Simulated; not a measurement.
# C₇H₁₈AuOP: single points with varied inputs, part 2 of 2

Gaussian basis; the settings change from run to run. Earlier steps stand in the parts before.

## (7) LC-wPBE/x2c-TZVPPall

Set apart from the defaults: unrestricted orbitals, the search for lower states set to off.

File in.yaml:

```yaml
crystal:
  periodic: [false, false, false]
  atoms:
    - {symbol: C, position_ang: [-1.047974, -1.882883, -2.003374]}
    - {symbol: C, position_ang: [-0.597281, -0.432920, -1.909284]}
    - {symbol: P, position_ang: [-0.194381, 0.080000, -0.202571]}
    - {symbol: C, position_ang: [-1.817694, 0.149248, 0.632988]}
    - {symbol: C, position_ang: [-1.735814, 0.719452, 2.040345]}
    - {symbol: C, position_ang: [0.340066, 1.821607, -0.361248]}
    - {symbol: C, position_ang: [-0.652665, 2.789020, -0.984815]}
    - {symbol: Au, position_ang: [1.311430, -1.192414, 0.818953]}
    - {symbol: O, position_ang: [2.581274, -2.382440, 1.758855]}
    - {symbol: C, position_ang: [3.950397, -2.136601, 1.733767]}
    - {symbol: H, position_ang: [-1.215307, -2.165223, -3.044686]}
    - {symbol: H, position_ang: [-1.982227, -2.051093, -1.463590]}
    - {symbol: H, position_ang: [-0.294914, -2.553534, -1.584673]}
    - {symbol: H, position_ang: [0.314865, -0.280340, -2.494399]}
    - {symbol: H, position_ang: [-1.359157, 0.240187, -2.313827]}
    - {symbol: H, position_ang: [-2.188099, -0.878931, 0.663332]}
    - {symbol: H, position_ang: [-2.512673, 0.721518, 0.010299]}
    - {symbol: H, position_ang: [-1.024106, 0.157242, 2.648528]}
    - {symbol: H, position_ang: [-1.417231, 1.764305, 2.034784]}
    - {symbol: H, position_ang: [-2.710326, 0.675153, 2.530486]}
    - {symbol: H, position_ang: [0.622470, 2.142775, 0.645081]}
    - {symbol: H, position_ang: [1.273092, 1.790611, -0.932108]}
    - {symbol: H, position_ang: [-1.576035, 2.852913, -0.405348]}
    - {symbol: H, position_ang: [-0.916003, 2.503234, -2.004915]}
    - {symbol: H, position_ang: [-0.225990, 3.793437, -1.028013]}
    - {symbol: H, position_ang: [4.382350, -2.168690, 0.720293]}
    - {symbol: H, position_ang: [4.229813, -1.164646, 2.171868]}
    - {symbol: H, position_ang: [4.462128, -2.910997, 2.323252]}
basis:
  gaussian: {orbitals: x2c-TZVPPall}
magnetization: {spin_polarized: true, initial_magnetization: 0}
hamiltonian: {xc: {name: LC-wPBE}}
scf: {lower_state_search: off}
output: {forces: true}
```

The run is started by

```bash
$ dft run in.yaml --threads 11 --pin off --events-out ev --progress --plain --max-ram 110592MiB --backend cuda --devices 0, --max-vram 75GiB
```

The program printed, shortened:

```text
Functional definition: LC-wPBE
  name "LC-wPBE"
  cite "Vydrov & Scuseria, J. Chem. Phys. 125, 234109 (2006) doi:10.1063/1.2409292"
  cite "Heyd & Scuseria, J. Chem. Phys. 120, 7274 (2004) doi:10.1063/1.1668634"
  cite "Ernzerhof & Perdew, J. Chem. Phys. 109, 3313 (1998) doi:10.1063/1.476928"
  cite "Perdew, Burke & Ernzerhof, Phys. Rev. Lett. 77, 3865 (1996) doi:10.1103/PhysRevLett.77.3865"
  parent pbe
[...]
3590 factors; their error is unknown
1001 factors; integrals over basis functions are off by at most 1.9e-5 eV
[...]
mean field -536405.40365199 eV, -19712.5349955693 hartree, gradient 6.6e-6 eV, S^2 0.000000; 0 other end points of the search recorded, 0 dependent functions left out
[...]
reference -536405.40365200 eV, -19712.5349955698 hartree; 81, 81 occupied and 558, 558 virtual orbitals, 3590 factors
Total energy: -536405.40365200 eV, -19712.5349955698 hartree
[...]
Atom 20 at     0.622470     2.142775     0.645081 Å, force    -0.025436    -0.020290    -0.080194 eV/Å
Atom 21 at     1.273092     1.790611    -0.932108 Å, force    -0.077311     0.009591     0.040490 eV/Å
Atom 22 at    -1.576035     2.852913    -0.405348 Å, force     0.068968    -0.005531    -0.035168 eV/Å
Atom 23 at    -0.916003     2.503234    -2.004915 Å, force     0.024457     0.021907     0.071502 eV/Å
Atom 24 at    -0.225990     3.793437    -1.028013 Å, force    -0.032750    -0.077353     0.001839 eV/Å
Atom 25 at     4.382350    -2.168690     0.720293 Å, force    -0.066796    -0.002537     0.085416 eV/Å
Atom 26 at     4.229813    -1.164646     2.171868 Å, force    -0.055072    -0.086769    -0.034865 eV/Å
Atom 27 at     4.462128    -2.910997     2.323252 Å, force    -0.034479     0.076312    -0.056521 eV/Å
Dipole moment:    -0.988343     1.016276    -0.774203 e Å
Checks for a lower state left out: stability, starts, cluster_reference, orbital_swaps, neighbouring_geometries, increment
```

Run time: 5.5 s. Hardware: 1 × H100 with 11 threads of AMD EPYC 7R13, shared host.

Largest force 0.396 eV/Å, dipole 7.76 D, ⟨S²⟩ 0.000.

## (8) B3LYP5/def2-SVP

Set apart from the defaults: charge -1, multiplicity 2, restricted open-shell orbitals.

Edit in.yaml of step 7 so:

```diff
@@ -32,6 +32,6 @@
 basis:
-  gaussian: {orbitals: x2c-TZVPPall}
-magnetization: {spin_polarized: true, initial_magnetization: 0}
-hamiltonian: {xc: {name: LC-wPBE}}
-scf: {lower_state_search: off}
+  gaussian: {orbitals: def2-SVP}
+total_charge: -1
+magnetization: {spin_polarized: false, initial_magnetization: 1}
+hamiltonian: {xc: {name: B3LYP5}}
 output: {forces: true}
```

The run is started by

```bash
$ dft run in.yaml --threads 11 --pin off --events-out ev --progress --plain --max-ram 110592MiB --backend cpu
```

The program printed, shortened:

```text
Functional definition: B3LYP5
  name "B3LYP5"
  cite "Stephens, Devlin, Chabalowski & Frisch, J. Phys. Chem. 98, 11623 (1994) doi:10.1021/j100096a001"
  cite "Becke, Phys. Rev. A 38, 3098 (1988) doi:10.1103/PhysRevA.38.3098"
  cite "Lee, Yang & Parr, Phys. Rev. B 37, 785 (1988) doi:10.1103/PhysRevB.37.785"
  cite "Vosko, Wilk & Nusair, Can. J. Phys. 58, 1200 (1980) doi:10.1139/p80-159"
[...]
2565 factors; integrals over basis functions are off by at most 1.4e-3 eV
[...]
mean field -22563.58785561 eV, -829.1965595446 hartree, gradient 4.9e-7 eV, S^2 0.750000; 11 other end points of the search recorded, 0 dependent functions left out
[...]
reference -22563.58824523 eV, -829.1965738629 hartree; 52, 51 occupied and 200, 201 virtual orbitals, 2565 factors
Total energy: -22563.58824523 eV, -829.1965738629 hartree
[...]
Atom 18 at    -1.417231     1.764305     2.034784 Å, force     0.063817     0.408821     0.003519 eV/Å
Atom 19 at    -2.710326     0.675153     2.530486 Å, force    -0.391420     0.016892     0.187348 eV/Å
Atom 20 at     0.622470     2.142775     0.645081 Å, force     0.107823     0.080814     0.285068 eV/Å
Atom 21 at     1.273092     1.790611    -0.932108 Å, force     0.201602    -0.099531    -0.092477 eV/Å
Atom 22 at    -1.576035     2.852913    -0.405348 Å, force    -0.446038     0.057190     0.202031 eV/Å
Atom 23 at    -0.916003     2.503234    -2.004915 Å, force    -0.116803    -0.078880    -0.335643 eV/Å
Atom 24 at    -0.225990     3.793437    -1.028013 Å, force     0.117887     0.457879    -0.075684 eV/Å
Atom 25 at     4.382350    -2.168690     0.720293 Å, force     0.275304     0.074359    -0.398007 eV/Å
Atom 26 at     4.229813    -1.164646     2.171868 Å, force     0.239465     0.371030     0.120959 eV/Å
Atom 27 at     4.462128    -2.910997     2.323252 Å, force     0.387839    -0.364345     0.310157 eV/Å
Dipole moment:    -0.845555     0.820888    -0.705307 e Å
```

Run time: 29 s. Hardware: 11 threads of AMD EPYC 7R13, shared host.

Largest force 1.580 eV/Å.

## (9) SPW92/def2-mTZVP

Set apart from the defaults: relativity set to none.

Edit in.yaml of step 8 so:

```diff
@@ -32,6 +32,3 @@
 basis:
-  gaussian: {orbitals: def2-SVP}
-total_charge: -1
-magnetization: {spin_polarized: false, initial_magnetization: 1}
-hamiltonian: {xc: {name: B3LYP5}}
-output: {forces: true}
+  gaussian: {orbitals: def2-mTZVP}
+hamiltonian: {xc: {name: SPW92}, pseudopotentials: {relativity: none}}
```

The command is unchanged.

The program printed:

```text
Functional definition: SPW92
  name "SPW92"
  cite "Dirac, Proc. Camb. Phil. Soc. 26, 376 (1930) doi:10.1017/S0305004100016108"
  cite "Slater, Phys. Rev. 81, 385 (1951) doi:10.1103/PhysRev.81.385"
  cite "Perdew & Wang, Phys. Rev. B 45, 13244 (1992) doi:10.1103/PhysRevB.45.13244"
  exchange = slater_x
  correlation = pw_c
2779 factors; their error is unknown
mean field evaluation 1: about -22419.7340 eV, gradient 1.4e2 eV
mean field evaluation 2: about -22226.9926 eV, gradient 2.8e2 eV
mean field evaluation 4: about -22459.5883 eV, gradient 2.1e1 eV
mean field evaluation 8: about -22460.8227 eV, gradient 4.1e-1 eV
mean field evaluation 16: about -22460.6648 eV, gradient 6.6e-2 eV
mean field -22460.66478799 eV, -825.4142065733 hartree, gradient 6.8e-5 eV, S^2 0.000000; 0 other end points of the search recorded, 0 dependent functions left out
reference -22460.66485936 eV, -825.4142091960 hartree; 51, 51 occupied and 218, 218 virtual orbitals, 2779 factors
Total energy: -22460.66485936 eV, -825.4142091960 hartree
```

It took 1.4 s on 11 threads of AMD EPYC 7R13, shared host.

## (10) r2SCAN0/def2-mTZVP

Options: atoms shaken by 0.15 Å.

File in.yaml:

```yaml
crystal:
  periodic: [false, false, false]
  atoms:
    - {symbol: C, position_ang: [-1.016691, -1.970611, -2.097114]}
    - {symbol: C, position_ang: [-0.381297, -0.327971, -1.895889]}
    - {symbol: P, position_ang: [-0.064515, -0.089613, -0.207419]}
    - {symbol: C, position_ang: [-1.720352, -0.156453, 0.569908]}
    - {symbol: C, position_ang: [-1.634858, 0.965491, 1.975074]}
    - {symbol: C, position_ang: [0.391880, 1.926646, -0.580829]}
    - {symbol: C, position_ang: [-0.600269, 2.598029, -1.097138]}
    - {symbol: Au, position_ang: [1.368138, -1.012003, 0.895785]}
    - {symbol: O, position_ang: [2.543126, -2.634847, 1.922206]}
    - {symbol: C, position_ang: [4.149074, -2.289355, 1.716398]}
    - {symbol: H, position_ang: [-1.082048, -2.253424, -3.005946]}
    - {symbol: H, position_ang: [-1.564210, -2.062972, -1.559091]}
    - {symbol: H, position_ang: [-0.408198, -2.647933, -1.518711]}
    - {symbol: H, position_ang: [0.297503, -0.272850, -2.497670]}
    - {symbol: H, position_ang: [-1.657357, 0.408254, -2.422399]}
    - {symbol: H, position_ang: [-2.168312, -0.828581, 0.568227]}
    - {symbol: H, position_ang: [-2.546093, 0.726248, 0.226168]}
    - {symbol: H, position_ang: [-1.126593, 0.343717, 2.679978]}
    - {symbol: H, position_ang: [-1.447014, 1.662773, 2.186375]}
    - {symbol: H, position_ang: [-2.781693, 0.747358, 2.514932]}
    - {symbol: H, position_ang: [0.648311, 2.438401, 0.647056]}
    - {symbol: H, position_ang: [1.252207, 1.830553, -0.900149]}
    - {symbol: H, position_ang: [-1.494974, 2.694096, -0.593566]}
    - {symbol: H, position_ang: [-0.948977, 2.597976, -1.993612]}
    - {symbol: H, position_ang: [-0.296481, 3.692090, -1.314185]}
    - {symbol: H, position_ang: [4.491910, -2.106946, 0.352445]}
    - {symbol: H, position_ang: [4.209450, -1.391502, 2.311277]}
    - {symbol: H, position_ang: [4.534897, -3.237438, 2.391785]}
basis:
  gaussian: {orbitals: def2-mTZVP}
hamiltonian: {xc: {name: r2SCAN0}}
```

The command is unchanged.

The program printed, shortened:

```text
Functional definition: r2SCAN0
  name "r2SCAN0"
  cite "Bursch, Neugebauer, Ehlert & Grimme, J. Chem. Phys. 156, 134105 (2022) doi:10.1063/5.0086040"
  cite "Furness, Kaplan, Ning, Perdew & Sun, J. Phys. Chem. Lett. 11, 8208 (2020) doi:10.1021/acs.jpclett.0c02405"
  cite "Furness, Kaplan, Ning, Perdew & Sun, J. Phys. Chem. Lett. 11, 9248 (2020) doi:10.1021/acs.jpclett.0c03077"
  parent r2scan
[...]
2859 factors; their error is unknown
[...]
mean field -22554.62436338 eV, -828.8671572807 hartree, gradient 4.1e-5 eV, S^2 0.000000; 0 other end points of the search recorded, 0 dependent functions left out
reference -22554.62438120 eV, -828.8671579355 hartree; 51, 51 occupied and 218, 218 virtual orbitals, 2859 factors
Total energy: -22554.62438120 eV, -828.8671579355 hartree
```

Wall time 4.4 s (11 threads of AMD EPYC 7R13, shared host).

## (11) All runs side by side

```tsv
level	charge	multiplicity	geometry	functions	energy (eV)	time
wPBEh/ANO-RCC-VTZP	1	2	relaxed	610	-536387.195	20 s
B3LYP5/def2-mTZVPP	0	1	scaled	310	-22577.178	6.5 s
PBE-QIDH/def2-SVPD	0	3	relaxed	366	-22566.970	13 s
CCSD/def2-SVP	0	3	relaxed	252	-22531.550	1.9 min
rPW86-PBE/def2-mTZVPP	0	1	scaled	310	-22622.013	2.4 s
LC-wPBE/x2c-TZVPPall	0	1	relaxed	639	-536405.404	5.5 s
B3LYP5/def2-SVP	-1	2	relaxed	252	-22563.588	29 s
SPW92/def2-mTZVP	0	1	relaxed	269	-22460.665	1.4 s
r2SCAN0/def2-mTZVP	0	1	shaken	269	-22554.624	4.4 s
```

## (12) What came out

This closing draws on all 2 parts.

| quantity | value |
| --- | --- |
| runs | 9 |
| quickest | SPW92/def2-mTZVP, 1.4 s |
| slowest | CCSD/def2-SVP, 1.9 min |
| spread of total energies, same state and geometry | 513944.7 eV |

What this shows: Run time spans a factor of 80, from SPW92/def2-mTZVP to CCSD/def2-SVP. The jobs differ in tasks and options as well as level. Total energies at one charge and spin differ by 513945 eV between levels, so only differences within one level mean anything. Some of these runs are scalar-relativistic and others not, which shifts the totals of all-electron atoms past neon by eV; core potentials, where a basis has them, take the core out of the total altogether. At the PBE0-D4/def2-TZVP geometry and in the same state, runs without warnings or point charges leave forces up to 0.40 eV/Å (LC-wPBE/x2c-TZVPPall), against 2.6 eV/Å where the atoms were moved.
